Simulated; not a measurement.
Crystal: LiRh.

```
Rh Li
1.0
     2.65230    0.00000    0.00000
    -1.32615    2.29696    0.00000
     0.00000    0.00000    4.32660
Rh Li
1 1
Direct
  0.66667 0.33333 0.00000
  0.00000 0.00000 0.50000
```

The cell comes from a database or a generator and needn't be the stable form of this composition.

```yaml
Program: an electronic-structure code
Task: relaxation of cell and atoms
Functional: BLYP
Dispersion: D4
Potentials_or_basis: all-electron LAPW, scalar-relativistic
Basis_error_allowed: 0.001 eV/atom
k_mesh: 11 × 11 × 6
Occupations: fermi-dirac, width 0.05 eV
Spin: no spin polarisation
```

At the start: volume 13.18 Å³/atom.

Where does the relaxation end?

Over 4 steps the energy falls by 9.4 meV/atom and the volume is 12.87 Å³/atom (-2.3 %); space group P-6m2 (No. 187, to 0.05 Å).

Step by step:
| step | energy change (eV) | largest force (eV/Å) | volume (Å³) |
| --- | --- | --- | --- |
| 1 | 0.0000 | 0.0000 | 26.36 |
| 2 | -0.0183 | 0.0000 | 25.82 |
| 3 | -0.0189 | 0.0000 | 25.74 |
| 4 | -0.0189 | 0.0000 | 25.74 |

Final structure:
```cif
data_structure
_symmetry_space_group_name_H-M 'P 1'
_symmetry_Int_Tables_number 1
_cell_length_a 2.6681
_cell_length_b 2.6681
_cell_length_c 4.1752
_cell_angle_alpha 90.000
_cell_angle_beta 90.000
_cell_angle_gamma 120.000
_cell_volume 25.74
loop_
_atom_site_label
_atom_site_type_symbol
_atom_site_fract_x
_atom_site_fract_y
_atom_site_fract_z
_atom_site_occupancy
Rh1 Rh 0.66667 0.33333 0.00000 1
Li1 Li 0.00000 0.00000 0.50000 1
```

Time and hardware: the BLYP+D4 cell relaxation behind this (2 atoms in its input) needed 55 s on one thread of Arm Neoverse V1, with a peak memory of 0.33 GiB. The command was `dft run input.yaml --threads 1 --pin off --max-ram 3072MiB --backend cpu --events-out ev --progress --plain --runs-dir out`. The host was shared with other jobs. The program was a development build.
